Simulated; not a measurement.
# BeNaH (singlet): correlated methods under varied settings at distance Be1–H3 = 1.680 Å

What do other methods and options give for BeNaH (singlet) at this geometry, and how long do they take?

Method: the settings change from run to run; program: unnamed code, Gaussian basis.

34 further runs of the same task are left out: 22 for a known fault of the program, 10 that didn't finish, 2 set aside as unsound or not needed. Runs told in other sessions of the task aren't counted.

## (1) What is computed

The geometry derives from a PBE0/def2-TZVP stationary point (not a proven minimum). One bond is set to the value named and the two fragments are kept rigid.

3 atoms, charge 0, spin multiplicity 1.

Atoms are counted from 1 here; the program's logs count them from 0.

No contacts short enough for the rule that draws bonds.

## (2) CCSD on UHF/def2-SVP

in.yaml reads:

```yaml
crystal:
  periodic: [false, false, false]
  atoms:
    - {symbol: Be, position_ang: [0.000000, 0.000000, 0.332467]}
    - {symbol: Na, position_ang: [0.000000, 0.000000, -2.344933]}
    - {symbol: H, position_ang: [0.000000, 0.000000, 2.012467]}
basis:
  gaussian: {orbitals: def2-SVP}
magnetization: {spin_polarized: true, initial_magnetization: 0}
correlation: {method: ccsd, electrons: outside_noble_gas}
```

Command:

```
$ dft run in.yaml --threads 1 --pin off --events-out ev --progress --plain --max-ram 2393MiB
```

What it wrote:

```text
Functional definition: HF
  name "HF"
  cite "Fock, Z. Phys. 61, 126 (1930) doi:10.1007/BF01340294"
  parent pbe
  exchange = exact_x
  correlation = 0
314 factors; integrals over basis functions are off by at most 6.5e-4 eV
mean field evaluation 1: about -4813.8288 eV, gradient 5.3e0 eV
mean field evaluation 2: about -4813.8655 eV, gradient 5.4e0 eV
mean field evaluation 4: about -4814.5003 eV, gradient 3.7e-1 eV
mean field evaluation 8: about -4814.5033 eV, gradient 4.5e-2 eV
mean field evaluation 16: about -4814.4963 eV, gradient 5.4e-1 eV
mean field evaluation 32: about -4814.5030 eV, gradient 2.8e-2 eV
mean field evaluation 64: about -4812.1401 eV, gradient 1.6e0 eV
mean field evaluation 96: about -4812.2927 eV, gradient 1.3e-3 eV
mean field -4814.50334344 eV, -176.9297344840 hartree, gradient 6.4e-6 eV, S^2 0.000000; 6 other end points of the search recorded, 0 dependent functions left out
determinant -4814.50334344 eV, -176.9297344840 hartree, with singles and doubles -4816.14015303 eV, -176.9898861268 hartree
determinant -4812.41237667 eV, -176.8528928722 hartree, with singles and doubles -4813.79625489 eV, -176.9037494589 hartree
determinant -4812.29273403 eV, -176.8484960866 hartree, with singles and doubles -4813.93475352 eV, -176.9088391895 hartree
6 core orbitals not correlated: weight in the atoms' cores, before any rotation towards them, 1.000 or more for the frozen orbitals, at most 0.000 for the correlated occupied ones
reference -4814.50334344 eV, -176.9297344840 hartree; 2, 2 occupied and 21, 21 virtual orbitals, 314 factors
second order -1.10665293 eV of doubles, -0.00000000 eV of singles
cycle   1  -1.61931573 eV  change   -8.3e-3 eV  update   1.6e-2
cycle   2  -1.62164744 eV  change   -2.3e-3 eV  update   4.8e-3
cycle   3  -1.62277001 eV  change   -1.1e-3 eV  update   1.9e-3
cycle   4  -1.62351934 eV  change   -7.5e-4 eV  update   6.1e-4
cycle   5  -1.62366667 eV  change   -1.5e-4 eV  update   2.3e-4
cycle   6  -1.62372486 eV  change   -5.8e-5 eV  update   1.1e-4
cycle   7  -1.62374592 eV  change   -2.1e-5 eV  update   4.9e-5
cycle   8  -1.62375307 eV  change   -7.2e-6 eV  update   2.3e-5
cycle   9  -1.62375454 eV  change   -1.5e-6 eV  update   1.1e-5
cycle  10  -1.62375399 eV  change    5.5e-7 eV  update   3.9e-6
Total energy: -4816.12709744 eV, -176.9894063426 hartree
```

It took 0.51 s on 1 thread of Intel Xeon at 2.60GHz, shared host.

From the report: ⟨S²⟩ of the determinant 0.000 (pure singlet: 0.00); correlation -1.6238 eV; T1 0.016; largest double amplitude 0.09.

## (3) BCCD/6-31++G**

in.yaml reads:

```yaml
crystal:
  periodic: [false, false, false]
  atoms:
    - {symbol: Be, position_ang: [0.000000, 0.000000, 0.332467]}
    - {symbol: Na, position_ang: [0.000000, 0.000000, -2.344933]}
    - {symbol: H, position_ang: [0.000000, 0.000000, 2.012467]}
basis:
  gaussian: {orbitals: "6-31++G**", fitting: {mean_field: def2-universal-jkfit}}
magnetization: {spin_polarized: false}
hamiltonian: {xc: {name: PBE0}}
correlation: {method: bccd, electrons: outside_noble_gas}
output: {forces: true}
```

Same command.

What it wrote:

```text
Functional definition: PBE0
  name "PBE0"
  cite "Adamo & Barone, J. Chem. Phys. 110, 6158 (1999) doi:10.1063/1.478522"
  cite "Perdew, Burke & Ernzerhof, Phys. Rev. Lett. 77, 3865 (1996) doi:10.1103/PhysRevLett.77.3865"
  parent pbe
  parameter a = 0.25
  parameter kappa = 0.804
  parameter beta = 0.06672455060314922
  exchange = (1 - a)*pbe_x(kappa = kappa, mu = beta*pi^2/3) + a*exact_x
  correlation = pbe_c(beta = beta)
181 factors; integrals over basis functions are off by at most 4.2e-1 eV
mean field evaluation 1: about -4827.0974 eV, gradient 1.0e1 eV
mean field evaluation 2: about -4827.0973 eV, gradient 1.0e1 eV
mean field evaluation 4: about -4827.8875 eV, gradient 7.8e-1 eV
mean field evaluation 8: about -4827.8935 eV, gradient 1.8e-3 eV
mean field -4827.89351152 eV, -177.4218140847 hartree, gradient 2.1e-6 eV, S^2 0.000000; 0 other end points of the search recorded, 0 dependent functions left out
6 core orbitals not correlated: weight in the atoms' cores, before any rotation towards them, 1.000 or more for the frozen orbitals, at most 0.000 for the correlated occupied ones
reference -4816.10123626 eV, -176.9884559620 hartree; 2, 2 occupied and 40, 40 virtual orbitals, 181 factors
second order -1.34709113 eV of doubles, -0.04050508 eV of singles
cycle   1  -1.67099035 eV  change   -2.8e-1 eV  update   6.4e-2
cycle   2  -1.84066689 eV  change   -1.7e-1 eV  update   2.9e-2
cycle   3  -1.85434291 eV  change   -1.4e-2 eV  update   8.4e-3
cycle   4  -1.85660916 eV  change   -2.3e-3 eV  update   3.7e-3
cycle   5  -1.85700085 eV  change   -3.9e-4 eV  update   1.2e-3
cycle   6  -1.85683390 eV  change    1.7e-4 eV  update   4.7e-4
cycle   7  -1.85681096 eV  change    2.3e-5 eV  update   1.6e-4
cycle   8  -1.85684129 eV  change   -3.0e-5 eV  update   6.9e-5
cycle   9  -1.85685343 eV  change   -1.2e-5 eV  update   2.8e-5
cycle  10  -1.85684834 eV  change    5.1e-6 eV  update   1.1e-5
cycle  11  -1.85684611 eV  change    2.2e-6 eV  update   4.2e-6
the calculation of the forces begins
mean field evaluation 16: about -4827.8935 eV, gradient 2.1e-6 eV
Total energy: -4817.95808237 eV, -177.0566937978 hartree
Atom 0 at     0.000000     0.000000     0.332467 Å, force     0.000000    -0.000000     2.243916 eV/Å
Atom 1 at     0.000000     0.000000    -2.344933 Å, force    -0.000000     0.000000     0.002465 eV/Å
Atom 2 at     0.000000     0.000000     2.012467 Å, force    -0.000000     0.000000    -2.246381 eV/Å
Dipole moment:    -0.000000     0.000000    -1.440919 e Å
```

Run time: 1.8 s. Hardware: 1 thread of Intel Xeon at 2.60GHz, shared host.

From the report: correlation -1.8568 eV; largest double amplitude 0.05.

## (4) CCSDT(Q)/6-31G

in.yaml reads:

```yaml
crystal:
  periodic: [false, false, false]
  atoms:
    - {symbol: Be, position_ang: [0.000000, 0.000000, 0.332467]}
    - {symbol: Na, position_ang: [0.000000, 0.000000, -2.344933]}
    - {symbol: H, position_ang: [0.000000, 0.000000, 2.012467]}
basis:
  gaussian: {orbitals: 6-31G}
magnetization: {spin_polarized: false}
hamiltonian: {xc: {name: PBE0}}
correlation: {method: ccsdt_q, electrons: outside_noble_gas, diis_vectors: 1}
```

Same command.

What it wrote:

```text
Functional definition: PBE0
  name "PBE0"
  cite "Adamo & Barone, J. Chem. Phys. 110, 6158 (1999) doi:10.1063/1.478522"
  cite "Perdew, Burke & Ernzerhof, Phys. Rev. Lett. 77, 3865 (1996) doi:10.1103/PhysRevLett.77.3865"
  parent pbe
  parameter a = 0.25
  parameter kappa = 0.804
  parameter beta = 0.06672455060314922
  exchange = (1 - a)*pbe_x(kappa = kappa, mu = beta*pi^2/3) + a*exact_x
  correlation = pbe_c(beta = beta)
483 factors; integrals over basis functions are off by at most 1.9e-7 eV
mean field evaluation 1: about -4827.1754 eV, gradient 8.4e0 eV
mean field evaluation 2: about -4827.1685 eV, gradient 8.4e0 eV
mean field evaluation 4: about -4827.7698 eV, gradient 5.1e-1 eV
mean field evaluation 8: about -4827.7723 eV, gradient 2.0e-3 eV
mean field -4827.77231135 eV, -177.4173600605 hartree, gradient 7.9e-6 eV, S^2 0.000000; 0 other end points of the search recorded, 0 dependent functions left out
6 core orbitals not correlated: weight in the atoms' cores, before any rotation towards them, 1.000 or more for the frozen orbitals, at most 0.000 for the correlated occupied ones
reference -4815.94889654 eV, -176.9828575805 hartree; 2, 2 occupied and 16, 16 virtual orbitals, 483 factors
second order -0.93666599 eV of doubles, -0.03590293 eV of singles
cycle   1  -1.23353116 eV  change   -2.6e-1 eV  update   6.6e-2
cycle   2  -1.42550057 eV  change   -1.9e-1 eV  update   3.4e-2
cycle   3  -1.43843281 eV  change   -1.3e-2 eV  update   1.3e-2
cycle   4  -1.44200451 eV  change   -3.6e-3 eV  update   7.3e-3
cycle   5  -1.44444160 eV  change   -2.4e-3 eV  update   5.3e-3
cycle   6  -1.44794532 eV  change   -3.5e-3 eV  update   3.6e-3
cycle   7  -1.44996926 eV  change   -2.0e-3 eV  update   2.6e-3
cycle   8  -1.45098260 eV  change   -1.0e-3 eV  update   1.7e-3
cycle   9  -1.45147686 eV  change   -4.9e-4 eV  update   1.2e-3
cycle  10  -1.45214463 eV  change   -6.7e-4 eV  update   8.7e-4
cycle  11  -1.45257254 eV  change   -4.3e-4 eV  update   6.4e-4
cycle  12  -1.45276922 eV  change   -2.0e-4 eV  update   4.2e-4
cycle  13  -1.45285648 eV  change   -8.7e-5 eV  update   3.1e-4
cycle  14  -1.45298726 eV  change   -1.3e-4 eV  update   2.2e-4
cycle  15  -1.45308360 eV  change   -9.6e-5 eV  update   1.6e-4
cycle  16  -1.45312683 eV  change   -4.3e-5 eV  update   1.0e-4
cycle  17  -1.45314401 eV  change   -1.7e-5 eV  update   7.7e-5
cycle  18  -1.45317169 eV  change   -2.8e-5 eV  update   5.3e-5
cycle  19  -1.45319463 eV  change   -2.3e-5 eV  update   3.9e-5
cycle  20  -1.45320453 eV  change   -9.9e-6 eV  update   2.5e-5
cycle  21  -1.45320805 eV  change   -3.5e-6 eV  update   1.9e-5
cycle  22  -1.45321408 eV  change   -6.0e-6 eV  update   1.3e-5
cycle  23  -1.45321957 eV  change   -5.5e-6 eV  update   9.5e-6
cycle  24  -1.45322186 eV  change   -2.3e-6 eV  update   6.0e-6
cycle  25  -1.45322259 eV  change   -7.3e-7 eV  update   4.5e-6
cycle  26  -1.45322391 eV  change   -1.3e-6 eV  update   2.9e-6
cycle  27  -1.45322527 eV  change   -1.4e-6 eV  update   2.2e-6
cycle  28  -1.45322577 eV  change   -5.1e-7 eV  update   1.4e-6
cycle  29  -1.45322592 eV  change   -1.5e-7 eV  update   1.0e-6
cycle  30  -1.45322620 eV  change   -2.7e-7 eV  update   6.7e-7
cycle  31  -1.45322654 eV  change   -3.5e-7 eV  update   5.1e-7
cycle  32  -1.45322663 eV  change   -8.9e-8 eV  update   3.1e-7
perturbative correction -0.00130763 eV, -0.0000480545 hartree
Total energy: -4817.40343080 eV, -177.0363107287 hartree
```

Run time: 0.93 s. Hardware: 1 thread of Intel Xeon at 2.60GHz, shared host.

From the report: correlation -1.4545 eV; T1 0.014; largest double amplitude 0.08. The orbitals are Kohn-Sham ones, so correlation energy and T1 don't compare with those on Hartree-Fock orbitals.

## (5) NEVPT2(2,9)/def2-SVPD

in.yaml reads:

```yaml
crystal:
  periodic: [false, false, false]
  atoms:
    - {symbol: Be, position_ang: [0.000000, 0.000000, 0.332467]}
    - {symbol: Na, position_ang: [0.000000, 0.000000, -2.344933]}
    - {symbol: H, position_ang: [0.000000, 0.000000, 2.012467]}
basis:
  gaussian: {orbitals: def2-SVPD}
correlation: {method: sc_nevpt2, electrons: valence, active_space: {window: {electrons: 2, orbitals: 9}}}
output: {forces: true}
```

Same command.

What it wrote:

```text
Functional definition: HF
  name "HF"
  cite "Fock, Z. Phys. 61, 126 (1930) doi:10.1007/BF01340294"
  parent pbe
  exchange = exact_x
  correlation = 0
392 factors; integrals over basis functions are off by at most 4.6e-4 eV
mean field evaluation 1: about -4813.8606 eV, gradient 7.6e0 eV
mean field evaluation 2: about -4813.8874 eV, gradient 7.7e0 eV
mean field evaluation 4: about -4814.5227 eV, gradient 5.7e-1 eV
mean field evaluation 8: about -4814.5269 eV, gradient 1.1e-4 eV
mean field -4814.52688976 eV, -176.9305997951 hartree, gradient 5.3e-6 eV, S^2 0.000000; 0 other end points of the search recorded, 0 dependent functions left out
reference -4814.52688976 eV, -176.9305997951 hartree; 8, 8 occupied and 30, 30 virtual orbitals, 392 factors
state -4815.28754779 eV, -176.9585534620 hartree
state -4815.28754779 eV, -176.9585534620 hartree; corrected -4816.08766931 eV, -176.9879573857 hartree
state -4815.28720040 eV, -176.9585406959 hartree
state -4815.28720040 eV, -176.9585406959 hartree; corrected -4816.08390054 eV, -176.9878188859 hartree
state -4815.28754779 eV, -176.9585534620 hartree; corrected -4816.08766931 eV, -176.9879573857 hartree
WARN: 3 active orbitals are nearly empty or full. The corrections depend on them more than the energy does, and are more stable in an active space without them
the calculation of the forces begins
Total energy: -4816.08766931 eV, -176.9879573857 hartree
Atom 0 at     0.000000     0.000000     0.332467 Å, force    -0.000000     0.000000     2.383892 eV/Å
Atom 1 at     0.000000     0.000000    -2.344933 Å, force     0.000000    -0.000000    -0.104889 eV/Å
Atom 2 at     0.000000     0.000000     2.012467 Å, force     0.000000    -0.000000    -2.279004 eV/Å
Dipole moment:    -0.000000    -0.000000    -1.523382 e Å
```

Run time: 17 s. Hardware: 1 thread of Intel Xeon at 2.60GHz, shared host.

From the report: 41 determinants; active occupations 1.87, 0.04, 0.04, 0.04, 0.00, 0.00, 0.00, 0.00, 0.00. The report marks this result as in doubt.

## (6) CCSDT/def2-TZVP

in.yaml reads:

```yaml
crystal:
  periodic: [false, false, false]
  atoms:
    - {symbol: Be, position_ang: [0.000000, 0.000000, 0.332467]}
    - {symbol: Na, position_ang: [0.000000, 0.000000, -2.344933]}
    - {symbol: H, position_ang: [0.000000, 0.000000, 2.012467]}
basis:
  gaussian: {orbitals: def2-TZVP}
magnetization: {spin_polarized: true, initial_magnetization: 0}
hamiltonian: {xc: {name: PBE}}
correlation: {method: ccsdt, electrons: outside_noble_gas}
accuracy: high
output: {forces: true}
```

The command is unchanged.

What it wrote:

```text
Functional definition: PBE
  name "PBE"
  cite "Perdew, Burke & Ernzerhof, Phys. Rev. Lett. 77, 3865 (1996) doi:10.1103/PhysRevLett.77.3865"
  parent pbe
  parameter kappa = 0.804
  parameter beta = 0.06672455060314922
  exchange = pbe_x(kappa = kappa, mu = beta*pi^2/3)
  correlation = pbe_c(beta = beta)
922 factors; integrals over basis functions are off by at most 3.6e-9 eV
mean field evaluation 1: about -4826.5238 eV, gradient 9.6e0 eV
mean field evaluation 2: about -4826.5220 eV, gradient 9.6e0 eV
mean field evaluation 4: about -4827.5659 eV, gradient 2.5e0 eV
mean field evaluation 8: about -4827.6820 eV, gradient 4.8e-2 eV
mean field evaluation 16: about -4827.6820 eV, gradient 5.4e-7 eV
mean field evaluation 32: about -4827.5283 eV, gradient 1.4e0 eV
mean field -4827.68199064 eV, -177.4140408356 hartree, gradient 4.1e-8 eV, S^2 0.000000; 4 other end points of the search recorded, 0 dependent functions left out
6 core orbitals not correlated: weight in the atoms' cores, before any rotation towards them, 1.000 or more for the frozen orbitals, at most 0.000 for the correlated occupied ones
reference -4816.31499803 eV, -176.9963115622 hartree; 2, 2 occupied and 49, 49 virtual orbitals, 922 factors
second order -1.46587526 eV of doubles, -0.10532376 eV of singles
cycle   1  -1.89705658 eV  change   -3.3e-1 eV  update   7.1e-2
cycle   2  -2.11718540 eV  change   -2.2e-1 eV  update   3.5e-2
cycle   3  -2.14186288 eV  change   -2.5e-2 eV  update   1.3e-2
cycle   4  -2.14438142 eV  change   -2.5e-3 eV  update   5.7e-3
cycle   5  -2.14659725 eV  change   -2.2e-3 eV  update   2.4e-3
cycle   6  -2.14661309 eV  change   -1.6e-5 eV  update   1.0e-3
cycle   7  -2.14623083 eV  change    3.8e-4 eV  update   4.5e-4
cycle   8  -2.14628893 eV  change   -5.8e-5 eV  update   1.9e-4
cycle   9  -2.14637251 eV  change   -8.4e-5 eV  update   7.4e-5
cycle  10  -2.14635616 eV  change    1.6e-5 eV  update   3.1e-5
cycle  11  -2.14635116 eV  change    5.0e-6 eV  update   1.5e-5
cycle  12  -2.14634739 eV  change    3.8e-6 eV  update   6.6e-6
cycle  13  -2.14634649 eV  change    9.0e-7 eV  update   2.8e-6
cycle  14  -2.14634758 eV  change   -1.1e-6 eV  update   1.3e-6
cycle  15  -2.14634832 eV  change   -7.4e-7 eV  update   5.2e-7
cycle  16  -2.14634852 eV  change   -2.0e-7 eV  update   2.4e-7
cycle  17  -2.14634856 eV  change   -4.1e-8 eV  update   1.3e-7
cycle  18  -2.14634853 eV  change    2.6e-8 eV  update   6.5e-8
cycle  19  -2.14634851 eV  change    2.6e-8 eV  update   4.3e-8
cycle  20  -2.14634851 eV  change   -4.2e-9 eV  update   2.5e-8
cycle  21  -2.14634852 eV  change   -8.9e-9 eV  update   2.2e-8
cycle  22  -2.14634852 eV  change   -3.7e-9 eV  update   1.0e-8
cycle  23  -2.14634853 eV  change   -2.9e-9 eV  update   4.5e-9
cycle  24  -2.14634853 eV  change   -1.9e-9 eV  update   1.8e-9
cycle  25  -2.14634853 eV  change  -7.4e-10 eV  update  8.9e-10
cycle  26  -2.14634853 eV  change  -4.4e-10 eV  update  5.1e-10
cycle  27  -2.14634853 eV  change   9.5e-11 eV  update  2.0e-10
the calculation of the forces begins
Total energy: -4818.46134656 eV, -177.0751884157 hartree
Atom 0 at     0.000000     0.000000     0.332467 Å, force     0.000000     0.000000     2.186355 eV/Å
Atom 1 at     0.000000     0.000000    -2.344933 Å, force    -0.000000     0.000000    -0.067860 eV/Å
Atom 2 at     0.000000     0.000000     2.012467 Å, force     0.000000    -0.000000    -2.118495 eV/Å
Dipole moment:    -0.000000     0.000000    -1.484828 e Å
```

It took 69 s on 1 thread of Intel Xeon at 2.60GHz, shared host; peak memory 0.7 GiB.

From the report: ⟨S²⟩ of the determinant 0.000 (pure singlet: 0.00); correlation -2.1463 eV; T1 0.036; largest double amplitude 0.05. The orbitals are Kohn-Sham ones, so correlation energy and T1 don't compare with those on Hartree-Fock orbitals.

## (7) The runs in one table

 † marks a result that the program doubts.

| level | correlated | functions | energy (eV) | time |
| --- | --- | --- | --- | --- |
| CCSD on UHF/def2-SVP | outside noble gas | 29 | -4816.1271 | 0.51 s |
| BCCD/6-31++G** (on PBE0 orbitals) | outside noble gas | 48 | -4817.9581 | 1.8 s |
| CCSDT(Q)/6-31G (on PBE0 orbitals) | outside noble gas | 24 | -4817.4034 | 0.93 s |
| NEVPT2(2,9)/def2-SVPD † | valence | 38 | -4816.0877 | 17 s |
| CCSDT/def2-TZVP (on PBE orbitals) | outside noble gas | 57 | -4818.4613 | 69 s |

## (8) What came out

| quantity | value |
| --- | --- |
| runs | 5 |
| quickest | CCSD on UHF/def2-SVP, 0.51 s |
| slowest | CCSDT/def2-TZVP (on PBE orbitals), 69 s |

**Reading.** Total energies in different bases, with other cores or another treatment of relativity can't be set against each other. CCSDT/def2-TZVP (on PBE orbitals) took 134 times as long as CCSD on UHF/def2-SVP; the jobs differ in more than the method.
